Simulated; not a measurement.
# NiS: magnetism under pressure and tension, part 2 of 4

Aim: scale the cell of NiS and follow its moments, with and without spin polarisation. The runs shown use PAW.

DFT LDA; a database cell (COD).

### Step 9. Volume scaled by 0.85, no spin polarisation, PAW

The input, input.yaml:

```yaml
crystal:
  lattice:
    - [3.2443937124, 0.0, 0.0]
    - [-1.6221968562, 2.8097273748, 0.0]
    - [0.0, 0.0, 5.0584123866]
  atoms:
    - { symbol: Ni, position: [0.0, 0.0, 0.0] }
    - { symbol: Ni, position: [0.0, 0.0, 0.5] }
    - { symbol: S, position: [0.3333333333, 0.6666666667, 0.25] }
    - { symbol: S, position: [0.6666666667, 0.3333333333, 0.75] }
kpoints:
  mp_grid: { grid: [11, 11, 7] }
scf:
  occupations: { method: fermi_dirac, width: 0.05 }
  lower_state_search: "off"
hamiltonian:
  xc: lda
  pseudopotentials: { kind: paw }
output:
  forces: true
  stress: true
  eigenvalues: true
```

On the command line:

```bash
dft run input.yaml --threads 2 --pin off --max-ram 6144MiB --backend cpu --events-out ev --progress --plain --runs-dir out
```

The log of the run, shortened:

```text
[...]
Pseudopotentials: kind: paw
Pseudopotential: Ni, paw, valence charge 18, recommended cutoff 420 eV (normal)
Pseudopotential: S, paw, valence charge 6, recommended cutoff 420 eV (normal)
Functional definition: SPW92
[...]
Crystal: 4 atoms, lattice volume = 46.112 Å³
Basis set: ecut = 420 eV, 905 PW (Γ)
Bands: 29, of which v1, the nominal top of the filled ones, is band 24 counted from 1 (23 counted from 0)
[...]
  atom   1  Ni     0.00000000     0.00000000     0.00000000
  atom   2  Ni     0.00000000    -0.00000000     0.00000000
  atom   3  S      0.00000000     0.00000000    -0.00000000
  atom   4  S     -0.00000000    -0.00000000     0.00000000
[...]
--- Stress (GPa, compression-positive) ---
       17.459123       0.000000      -0.000000
        0.000000      17.459123      -0.000000
       -0.000000      -0.000000      10.275376
  P = ⅓ Tr σ = 15.0645 GPa (150.645 kbar)
--- Band table (eV; the first three rows and the last of 64) ---
[...]
```

Wall time 1.7 s (2 threads of AMD EPYC 7R43 (Zen 3), shared host); peak memory 0.41 GiB.

Result: pressure 15.06 GPa; no gap.

### Step 10. Volume scaled by 0.85, start moments a quarter as large, PAW

input.yaml: that of step 9 with these lines changed.

```diff
@@ -6,6 +6,8 @@
   atoms:
-    - { symbol: Ni, position: [0.0, 0.0, 0.0] }
-    - { symbol: Ni, position: [0.0, 0.0, 0.5] }
+    - { symbol: Ni, position: [0.0, 0.0, 0.0], spin: 0.375 }
+    - { symbol: Ni, position: [0.0, 0.0, 0.5], spin: 0.375 }
     - { symbol: S, position: [0.3333333333, 0.6666666667, 0.25] }
     - { symbol: S, position: [0.6666666667, 0.3333333333, 0.75] }
+magnetization:
+  spin_polarized: true
 kpoints:
```

On the command line:

```bash
dft run input.yaml --threads 2 --pin off --max-ram 6144MiB --backend cpu --events-out ev --progress --plain --runs-dir out
```

The log of the run, shortened:

```text
[...]
[... 4 set-up lines as earlier in the session ...]
[...]
Crystal: 4 atoms, lattice volume = 46.112 Å³
Basis set: ecut = 420 eV, 905 PW (Γ)
Bands: 30, of which v1, the nominal top of the filled ones, is band 24 counted from 1 (23 counted from 0)
[... 2 set-up lines as earlier in the session ...]
[...]
WARN: the starting moments were not kept: the SCF closed with an absolute magnetisation of 2.3e-6 μB, where they sum to 0.75 μB in size (2 sites). That is at most 0.1 of that sum. Measured as dr2_m measures the in/out step, that magnetisation stands 1.7e-12 eV from none, at or under the [...]
E sigma→0 (E₀):  -13287.259542 eV
Entropy (-TS):   -0.019566 eV (-4.892 meV/atom)
Fermi energy:    16.060252 eV
[...]
--- Forces (eV/Å), atoms counted from 1 ---
  atom   1  Ni     0.00000000    -0.00000000    -0.00000000
  atom   2  Ni     0.00000000     0.00000000     0.00000000
  atom   3  S     -0.00000000     0.00000000    -0.00000000
  atom   4  S      0.00000000    -0.00000000     0.00000000
[...]
--- Stress (GPa, compression-positive) ---
       17.459413       0.000000      -0.000000
        0.000000      17.459413      -0.000000
       -0.000000      -0.000000      10.274976
  P = ⅓ Tr σ = 15.0646 GPa (150.646 kbar)
--- Band table (eV; the first three rows and the last of 128) ---
[...]
```

It took 5.8 s on 2 threads of AMD EPYC 7R43 (Zen 3), shared host; peak memory 0.46 GiB.

Read from it: total moment 0.00 μB; site moments Ni1 0.00, Ni2 0.00, S3 0.00, S4 0.00 μB; pressure 15.06 GPa; no gap.

### Step 11. Volume scaled by 0.9, PAW

The input, input.yaml:

```yaml
crystal:
  lattice:
    - [3.3068011423, 0.0, 0.0]
    - [-1.6534005711, 2.8637737945, 0.0]
    - [0.0, 0.0, 5.1557133138]
  atoms:
    - { symbol: Ni, position: [0.0, 0.0, 0.0], spin: 1.5 }
    - { symbol: Ni, position: [0.0, 0.0, 0.5], spin: 1.5 }
    - { symbol: S, position: [0.3333333333, 0.6666666667, 0.25] }
    - { symbol: S, position: [0.6666666667, 0.3333333333, 0.75] }
magnetization:
  spin_polarized: true
kpoints:
  mp_grid: { grid: [11, 11, 7] }
scf:
  occupations: { method: fermi_dirac, width: 0.05 }
  lower_state_search: "off"
hamiltonian:
  xc: lda
  pseudopotentials: { kind: paw }
output:
  forces: true
  stress: true
  eigenvalues: true
  populations: true
  write_density: true
  write_potential: true
  elf: true
  volumetric_format: npy
```

On the command line:

```bash
dft run input.yaml --threads 2 --pin off --max-ram 6144MiB --backend cpu --events-out ev --progress --plain --runs-dir out
```

The log of the run:

```text
Engine: dft
[... 4 set-up lines as earlier in the session ...]
  exchange = slater_x
  correlation = pw_c
Crystal: 4 atoms, lattice volume = 48.824 Å³
Basis set: ecut = 420 eV, 965 PW (Γ)
Bands: 31, of which v1, the nominal top of the filled ones, is band 24 counted from 1 (23 counted from 0)
[... 1 set-up line as earlier in the session ...]
Space group: P63/mmc (ITA 194), of the structure as read, at distance tolerance 3.7e-5 Å
Magnetic group: BNS 194.263 (UNI 1493), of the structure as read, at distance tolerance 3.7e-5 Å
k-points: 64 of 847
Non-local potential: Ni, projectors of the file, l = 0: 3, l = 1: 2, l = 2: 3, l = 3: 1
Non-local potential: S, projectors of the file, l = 0: 2, l = 1: 2, l = 2: 2
PAW form: soft (Blöchl's): semilocal exchange-correlation on the pseudo side does not see the compensation charge
PAW frozen core: Ni, regenerated for the run's functional, and the local potential with it (the file was generated under x = pbe(κ = 0.804, μ = 0.2195149727645171), c = pbe(β = 0.06672455060314922))
PAW frozen core: S, regenerated for the run's functional, and the local potential with it (the file was generated under x = pbe(κ = 0.804, μ = 0.2195149727645171), c = pbe(β = 0.06672455060314922))
PAW one-centre angular grid: Ni, 590 points (default); XC on 64 Gauss nodes
PAW one-centre angular grid: S, 110 points (default); XC on 64 Gauss nodes
Initial density: superposition of atomic densities (chi_scale 0.1, normalization cell)
Starting moments: Σ|m| = 3 μB on 2 of 4 sites
Initial wavefunctions: pseudopotential atomic-orbital guess
Functional: x = slater, c = lda
SCF iter   1: F=—  HF=-13287.806020 eV  |F-HF|=—  |Δ(HF+E_count)|=         —  Δρ=1.60e-1 (↑4.48e-2 ↓1.60e-1)  dr2=6.58e0  dr2_m=4.37e0  M=0.771 μB ∫|m|=0.814 μB  β_m=0.30  ethr=3.10e-3  ⟨swp⟩=5.9  Hψ=16074  notcnv=0
preconditioner: auto → Kerker (q_TF=auto, 2.721 Å⁻¹)  [metal: Δε(μ)=0.004 eV  Ē_g=10.197 eV  σ=0.050 eV  W_gap=0.02  n_scr=22 (ndim 8)  ℏωp=30.1 eV  f_vac=0.000  D(μ)=2.77/eV (n_scr^D=22)]
spin=Collinear: Kerker preconditioning applied to the charge; magnetization (m = ρ↑ − ρ↓) channel mixes plain (no charge-response kernel on spin).
SCF iter   2: F=—  HF=-13287.347797 eV  |F-HF|=—  |Δ(HF+E_count)|=   4.58e-1  Δρ=7.25e-2 (↑7.25e-2 ↓6.39e-2)  dr2=3.86e-1  dr2_m=1.91e0  M=0.866 μB ∫|m|=0.901 μB  β_m=0.30  ethr=3.10e-3  ⟨swp⟩=3.4  Hψ=8233  notcnv=0  defer=144
SCF iter   3: F=—  HF=-13287.343618 eV  |F-HF|=—  |Δ(HF+E_count)|=   4.18e-3  Δρ=6.50e-2 (↑4.86e-2 ↓6.50e-2)  dr2=4.82e-1  dr2_m=1.36e0  M=0.679 μB ∫|m|=0.716 μB  β_m=0.30  ethr=8.05e-4  ⟨swp⟩=2.5  Hψ=7052  notcnv=0  defer=136
SCF iter   4: F=—  HF=-13287.265881 eV  |F-HF|=—  |Δ(HF+E_count)|=   7.77e-2  Δρ=5.06e-2 (↑5.06e-2 ↓3.10e-2)  dr2=1.70e-1  dr2_m=7.32e-1  M=0.656 μB ∫|m|=0.687 μB  β_m=0.30  ethr=8.05e-4  ⟨swp⟩=2.7  Hψ=6731  notcnv=0  defer=136
SCF iter   5: F=—  HF=-13287.309813 eV  |F-HF|=—  |Δ(HF+E_count)|=   4.39e-2  Δρ=3.86e-2 (↑3.86e-2 ↓3.14e-2)  dr2=2.98e-2  dr2_m=5.44e-1  M=0.529 μB ∫|m|=0.559 μB  β_m=0.30  ethr=3.54e-4  ⟨swp⟩=2.0  Hψ=5654  notcnv=0  defer=131
SCF iter   6: F=—  HF=-13287.341450 eV  |F-HF|=—  |Δ(HF+E_count)|=   3.16e-2  Δρ=3.01e-2 (↑3.01e-2 ↓2.85e-2)  dr2=1.85e-3  dr2_m=3.83e-1  M=0.437 μB ∫|m|=0.465 μB  β_m=0.30  ethr=6.20e-5  ⟨swp⟩=2.0  Hψ=6456  notcnv=0  defer=131
SCF iter   7: F=—  HF=-13287.363870 eV  |F-HF|=—  |Δ(HF+E_count)|=   2.24e-2  Δρ=2.53e-2 (↑2.37e-2 ↓2.53e-2)  dr2=1.19e-3  dr2_m=2.69e-1  M=0.364 μB ∫|m|=0.388 μB  β_m=0.30  ethr=3.85e-6  ⟨swp⟩=2.4  Hψ=6524  notcnv=0  defer=131
Mixer restart at iter 7: flushing history
spin-set hold released at iteration 7 (site moments contracting): the magnetisation degrees of freedom join the quasi-Newton model from the next iteration; the mixer history was flushed
SCF iter   8: F=—  HF=-13287.379999 eV  |F-HF|=—  |Δ(HF+E_count)|=   1.61e-2  Δρ=2.07e-2 (↑1.99e-2 ↓2.07e-2)  dr2=5.20e-4  dr2_m=1.84e-1  M=0.307 μB ∫|m|=0.328 μB  β_m=0.45  ethr=2.49e-6  ⟨swp⟩=2.0  Hψ=5972  notcnv=0  defer=131
SCF iter   9: F=—  HF=-13287.412463 eV  |F-HF|=—  |Δ(HF+E_count)|=   3.25e-2  Δρ=8.44e-3 (↑4.90e-3 ↓8.44e-3)  dr2=4.35e-3  dr2_m=1.98e-2  M=0.110 μB ∫|m|=0.118 μB  β_m=0.53  ethr=1.08e-6  ⟨swp⟩=2.8  Hψ=8081  notcnv=0  defer=131
SCF iter  10: F=—  HF=-13287.415849 eV  |F-HF|=—  |Δ(HF+E_count)|=   3.39e-3  Δρ=1.77e-3 (↑1.77e-3 ↓1.23e-3)  dr2=2.04e-3  dr2_m=2.47e-4  M=0.015 μB ∫|m|=0.018 μB  β_m=0.54  ethr=1.08e-6  ⟨swp⟩=2.9  Hψ=8267  notcnv=0  defer=129
SCF iter  11: F=—  HF=-13287.415824 eV  |F-HF|=—  |Δ(HF+E_count)|=   2.44e-5  Δρ=6.37e-4 (↑6.37e-4 ↓4.66e-4)  dr2=1.62e-4  dr2_m=7.72e-5  M=0.008 μB ∫|m|=0.010 μB  β_m=0.77  ethr=1.08e-6  ⟨swp⟩=2.3  Hψ=6723  notcnv=0  defer=129
SCF iter  12: F=—  HF=-13287.415936 eV  |F-HF|=—  |Δ(HF+E_count)|=   1.12e-4  Δρ=2.40e-4 (↑2.40e-4 ↓2.25e-4)  dr2=7.08e-5  dr2_m=3.45e-7  M=0.001 μB ∫|m|=0.001 μB  β_m=0.76  ethr=3.38e-7  ⟨swp⟩=2.1  Hψ=5402  notcnv=0  defer=129
SCF iter  13: F=—  HF=-13287.415934 eV  |F-HF|=—  |Δ(HF+E_count)|=   1.99e-6  Δρ=2.70e-5 (↑2.11e-5 ↓2.70e-5)  dr2=4.01e-7  dr2_m=5.99e-8  M=0.000 μB ∫|m|=0.000 μB  β_m=0.88  ethr=1.48e-7  ⟨swp⟩=2.0  Hψ=4766  notcnv=0  defer=129
SCF iter  14: F=—  HF=-13287.415935 eV  |F-HF|=—  |Δ(HF+E_count)|=   2.92e-7  Δρ=1.78e-5 (↑1.42e-5 ↓1.78e-5)  dr2=3.04e-7  dr2_m=7.65e-9  M=0.000 μB ∫|m|=0.000 μB  β_m=0.94  ethr=8.35e-10  ⟨swp⟩=2.1  Hψ=5914  notcnv=0  defer=129
iter 15 did not close the SCF: its close was put off for a magnetic moment that had not settled (scf_convergence_deferred on its scf_iter line)
SCF iter  15: F=-13287.415935 eV  HF=-13287.415935 eV  |F-HF|=4.71e-10  |Δ(HF+E_count)|=   2.38e-8  Δρ=1.11e-6 (↑6.48e-7 ↓1.11e-6)  dr2=1.03e-9  dr2_m=1.07e-10  M=0.000 μB ∫|m|=0.000 μB  β_m=0.96  ethr=2.08e-10  ⟨swp⟩=11.2  Hψ=26796  notcnv=0
SCF iter  16: F=-13287.415935 eV  HF=-13287.415935 eV  |F-HF|=1.46e-10  |Δ(HF+E_count)|=  6.91e-11  Δρ=3.87e-7 (↑3.45e-7 ↓3.87e-7)  dr2=2.11e-10  dr2_m=1.91e-12  M=0.000 μB ∫|m|=0.000 μB  ethr=2.14e-12  ⟨swp⟩=4.6  Hψ=18968  notcnv=0
WARN: the starting moments were not kept: the SCF closed with an absolute magnetisation of 1.0e-6 μB, where they sum to 3 μB in size (2 sites). That is at most 0.1 of that sum. Measured as dr2_m measures the in/out step, that magnetisation stands 2.2e-13 eV from none, at or under the dr2_threshold of 1.0e-7 eV: it is no larger than a step whose dr2_m would equal this threshold. The system may hold no moment; this SCF shows only that its start led to no more than that. To try another start: raise the starting moments (crystal.atoms[].spin, magnetization.per_species, magnetization.initial_magnetization, or on a non-collinear deck that types none of these the spinor_matrix: blocks that start its atoms; where the total moment is fixed, keep their sum and leave initial_magnetization as it is; typed ones take the place of any that the run laid by itself, positive ones on a crystal's lanthanoids without a Hubbard term where scf.initial_density.shell_occupations: [] is typed) or, if the notice of its spin-set hold's release reads "site moments contracting" or "site moments show no strong build", lengthen the hold (scf.mixing.spin_hold: { on: { confirm: 4 } }). Each may lead to a state that holds a moment. A second SCF, from the converged charge density, with the starting moments and any scf.initial_density.shell_occupations laid on it anew, would have followed, and was not run: the deck does not ask for one (magnetization.retry_lost_moments is false, the default). To let it run, set magnetization.retry_lost_moments: true and run the deck again, where that key's refused combinations let it; where memory then withholds it, that run's warning says so.
SCF 1 converged in 16 iterations: F = -13287.415935 eV  dr2 = 2.11e-10
SCF converged after 16 iterations
Magnetization: 0.0000 μB (24.0000 up, 24.0000 down)
Absolute magnetization: 0.0000 μB (∫|ρ↑−ρ↓|, with the PAW one-centre terms)
Spin contamination: 0.0000 ħ² per cell (⟨S²⟩ above its minimum at these occupations)
Per-site moments (μB) at R_I (Å): [(-1.621683141640948e-7, 0.9502118290448357), (-1.621683141700979e-7, 0.9502118290448357), (2.5667520393926193e-7, 0.9502118290448357), (2.5667520407084463e-7, 0.9502118290448357)]
Free energy (F): -13287.415935 eV
Harris-Foulkes:  -13287.415935 eV  (|F-HF|=1.46e-10)
Internal energy: -13287.395424 eV  (E = F + TS)
E sigma→0 (E₀):  -13287.405679 eV
Entropy (-TS):   -0.020511 eV (-5.128 meV/atom)
Fermi energy:    14.802984 eV
--- Per-component energies (eV) ---
  E_band       = -620.736810
  E_kinetic    = 790.454011
  E_local      = -8672.187650  (includes V_loc(G=0)·N_el)
  E_nonlocal   = 1346.853714
  E_hartree    = 3694.189620
  E_xc         = -364.937070
  E_vxc        = -398.772761  (∫ρ·V_xc dr)
  E_paw        = -4271.355075  (= ΣΔE_a)
  E_vpaw       = -1075.465865  (= ΣTr[D̂ρ^β])
  E_aug_tail   = 0.000912  (compensation charges beyond the density's cutoff)
  E_ewald      = -5811.588522
  E_core_change = 1.174636  (= ΣΔE_core)
  E_smearing   = -0.020511  (= −TS)
  E_closure    = -0.000000  (closes the sum)
  Σ components = -13287.415935   (vs F -13287.415935, Δ=0.00e0)
--- Forces (eV/Å), atoms counted from 1 ---
  atom   1  Ni    -0.00000000    -0.00000000    -0.00000000
  atom   2  Ni    -0.00000000     0.00000000     0.00000000
  atom   3  S     -0.00000000     0.00000000    -0.00000000
  atom   4  S      0.00000000    -0.00000000     0.00000000
  max |Σ_I F_I| component: 1.85e-17 eV/Å
--- Stress (GPa, compression-positive) ---
        5.058992       0.000000      -0.000000
        0.000000       5.058992      -0.000000
       -0.000000      -0.000000      -1.451769
  P = ⅓ Tr σ = 2.8887 GPa (28.887 kbar)
--- Band table (eV; the first three rows and the last of 128) ---
  k-point 0 ↑: bands = ["-88.0510", "-88.0434", "-48.9677", "-48.8910", "-48.8910", "-48.8827", "-48.8827", "-48.8814", "-1.8603", "0.8872", "6.1437", "9.3954", "9.3954", "11.0383", "11.8458", "11.8458", "11.9982", "11.9982", "13.0285", "13.0285", "13.1794", "13.1794", "13.8767", "14.2760", "16.5779", "16.5779", "18.3679", "20.1029", "21.4192", "21.4192", "25.0664"]
  k-point 1 ↑: bands = ["-88.0506", "-88.0437", "-48.9635", "-48.8905", "-48.8905", "-48.8857", "-48.8832", "-48.8832", "-1.7701", "0.6510", "6.5091", "9.4670", "9.4670", "11.0056", "11.6549", "11.6549", "11.8903", "11.8903", "12.8468", "12.8468", "13.5453", "13.6881", "13.6881", "14.1090", "16.4894", "16.4894", "18.5849", "20.4416", "21.4665", "21.4665", "24.4279"]
  k-point 2 ↑: bands = ["-88.0496", "-88.0448", "-48.9515", "-48.8977", "-48.8894", "-48.8894", "-48.8843", "-48.8843", "-1.5038", "0.1023", "7.4330", "9.6796", "9.6796", "10.7167", "11.0595", "11.0595", "12.0178", "12.0178", "12.6604", "12.6604", "12.9966", "13.7039", "14.4256", "14.4256", "16.2195", "16.2195", "19.1594", "20.9786", "21.6309", "21.6309", "23.3494"]
  k-point 63 ↓: bands = ["-88.0477", "-88.0460", "-48.9333", "-48.9143", "-48.8928", "-48.8916", "-48.8909", "-48.8897", "0.9647", "1.0038", "7.2070", "7.4012", "8.0163", "8.4724", "9.9272", "9.9348", "12.3210", "12.3912", "12.5862", "12.7844", "13.0398", "13.1414", "13.3797", "13.5645", "16.0531", "16.2468", "19.9254", "20.4490", "20.8509", "21.9777", "23.5604"]
--- Löwdin populations: 4 sites ---
  site symbol       q [e]    m [muB]
     0     Ni     17.4313    -0.0000
     1     Ni     17.4313    -0.0000
     2      S      6.3235     0.0000
     3      S      6.3235     0.0000
  spilling = 0.010219 (of n_electrons = 48.000000)
```

It took 7.2 s on 2 threads of AMD EPYC 7R43 (Zen 3), shared host; peak memory 0.48 GiB.

Result: total moment 0.00 μB; site moments Ni1 0.00, Ni2 0.00, S3 0.00, S4 0.00 μB; pressure 2.89 GPa; no gap.

Density in a lattice plane of the grid's cell (edges 3.31 and 5.16 Å, at 0.000 of the third edge), which holds Ni.

Values in e/Å³, 12 rows by 8 columns:
```
13.85  4.33  0.58  0.28  0.25  0.28  0.58  4.33
 0.87  0.53  0.35  0.38  0.41  0.38  0.35  0.53
 0.29  0.28  0.32  0.44  0.50  0.44  0.32  0.28
 0.87  0.53  0.35  0.38  0.41  0.38  0.35  0.53
13.85  4.33  0.58  0.28  0.25  0.28  0.58  4.33
60.69 14.92  1.00  0.24  0.18  0.24  1.00 14.92
13.85  4.33  0.58  0.28  0.25  0.28  0.58  4.33
 0.87  0.53  0.35  0.38  0.41  0.38  0.35  0.53
 0.29  0.28  0.32  0.44  0.50  0.44  0.32  0.28
 0.87  0.53  0.35  0.38  0.41  0.38  0.35  0.53
13.85  4.33  0.58  0.28  0.25  0.28  0.58  4.33
60.69 14.92  1.00  0.24  0.18  0.24  1.00 14.92
```
Columns run along the first of these edges and rows up along the second, over one cell in 8 and 12 even steps from the bottom left corner. Atoms in the plane (fractional): Ni at (0.00, 0.00), Ni at (0.00, 0.50).

ELF in the same plane.

Ten even steps from ' ' (0.15) to '@' (0.73):
```
##**--..      ......      ..--**
==--..    ..--======--..    ..--
....    ..==**######**==..    ..
      ..--**%%@@@@@@%%**--..    
      ::==##%%@@@@@@%%##==::    
      ..--**%%@@@@@@%%**--..    
....    ..==**######**==..    ..
==--..    ..--======--..    ..--
##**--..      ......      ..--**
@@%%++::..              ..::++%%
##**--..      ......      ..--**
==--..    ..--======--..    ..--
....    ..==**######**==..    ..
      ..--**%%@@@@@@%%**--..    
      ::==##%%@@@@@@%%##==::    
      ..--**%%@@@@@@%%**--..    
....    ..==**######**==..    ..
==--..    ..--======--..    ..--
##**--..      ......      ..--**
@@%%++::..              ..::++%%
```
Columns run along the first of these edges and rows up along the second, over one cell in 16 and 20 even steps from the bottom left corner. Atoms in the plane (fractional): Ni at (0.00, 0.00), Ni at (0.00, 0.50).

Both are smooth fields of the valence electrons: close to the nuclei they are not physical.

The highest ELF values outside the cores: 0.86 on the S–Ni line, 0.8 Å from S.

[end of part 2 of 4]
